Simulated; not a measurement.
# LiZr2N2: one candidate of a structure search, part 2 of 3

The task: take a trial cell of LiZr2N2 to zero force and stress.

DFT PBE, scalar-relativistic, plane waves, PAW. Earlier steps stand in the parts before.

## 4. Spin check on a coarse mesh

input.yaml reads:

```yaml
crystal:
  lattice:
    - [1.6745610252, 0.9668082587, 7.6834175687]
    - [-1.6745610252, 0.9668082587, 7.6834175687]
    - [0.0, -1.9336165174, 7.6834175687]
  atoms:
    - { symbol: Li, position: [0.5, 0.5, 0.5] }
    - { symbol: Zr, position: [0.7303703667, 0.7303703667, 0.7303703667], spin: 1.0 }
    - { symbol: Zr, position: [0.2696296333, 0.2696296333, 0.2696296333], spin: 1.0 }
    - { symbol: "N", position: [0.8994604755, 0.8994604755, 0.8994604755] }
    - { symbol: "N", position: [0.1005395245, 0.1005395245, 0.1005395245] }
basis:
  ecutwfc: 420
kpoints:
  mp_grid: { grid: [6, 6, 6] }
hamiltonian:
  xc: pbe
scf:
  occupations: { method: gaussian, width: 0.1 }
  lower_state_search: "off"
output:
  forces: true
  stress: true
  eigenvalues: true
  populations: true
magnetization:
  spin_polarized: true
```

On the command line:

```bash
dft run input.yaml --threads 1 --pin off --max-ram 2560MiB --backend cpu --events-out ev --progress --plain --runs-dir out
```

Output, cut to the lines that bear on the results:

```text
[...]
SCF converged after 16 iterations
Magnetization: -0.0000 μB (18.5000 up, 18.5000 down)
Absolute magnetization: 0.0000 μB (∫|ρ↑−ρ↓|, with the PAW one-centre terms)
Spin contamination: 0.0000 ħ² per cell (⟨S²⟩ above its minimum at these occupations)
[...]
        0.000000       0.318353       0.000000
        0.000000       0.000000       0.344074
  P = ⅓ Tr σ = 0.3269 GPa (3.269 kbar)
--- Band table (eV; the first three rows and the last of 64) ---
[... band rows left out ...]
[...]
--- Löwdin populations: 5 sites ---
  site symbol       q [e]    m [muB]
     0     Li      2.3134     0.0000
     1     Zr     11.3840    -0.0000
     2     Zr     11.3840    -0.0000
     3      N      5.8184    -0.0000
     4      N      5.8184    -0.0000
  spilling = 0.007616 (of n_electrons = 37.000000)
```

Wall time 15 s (1 thread of Arm Neoverse V1, shared host); peak memory 0.4 GiB.

By site:

```csv
atom,Löwdin electrons
Li1,2.31
Zr2,11.38
Zr3,11.38
N4,5.82
N5,5.82
```

The Löwdin counts miss 0.28 of the 37 electrons, which the atomic orbitals do not span, so they are no charges.

The same cell is solved with trial moments on Zr. The largest site moment that stays is 0.00 μB and the cell's total 0.00 μB. The workflow keeps spin only above 0.25 μB on a site, so the next run goes without spin.

[end of part 2 of 3]
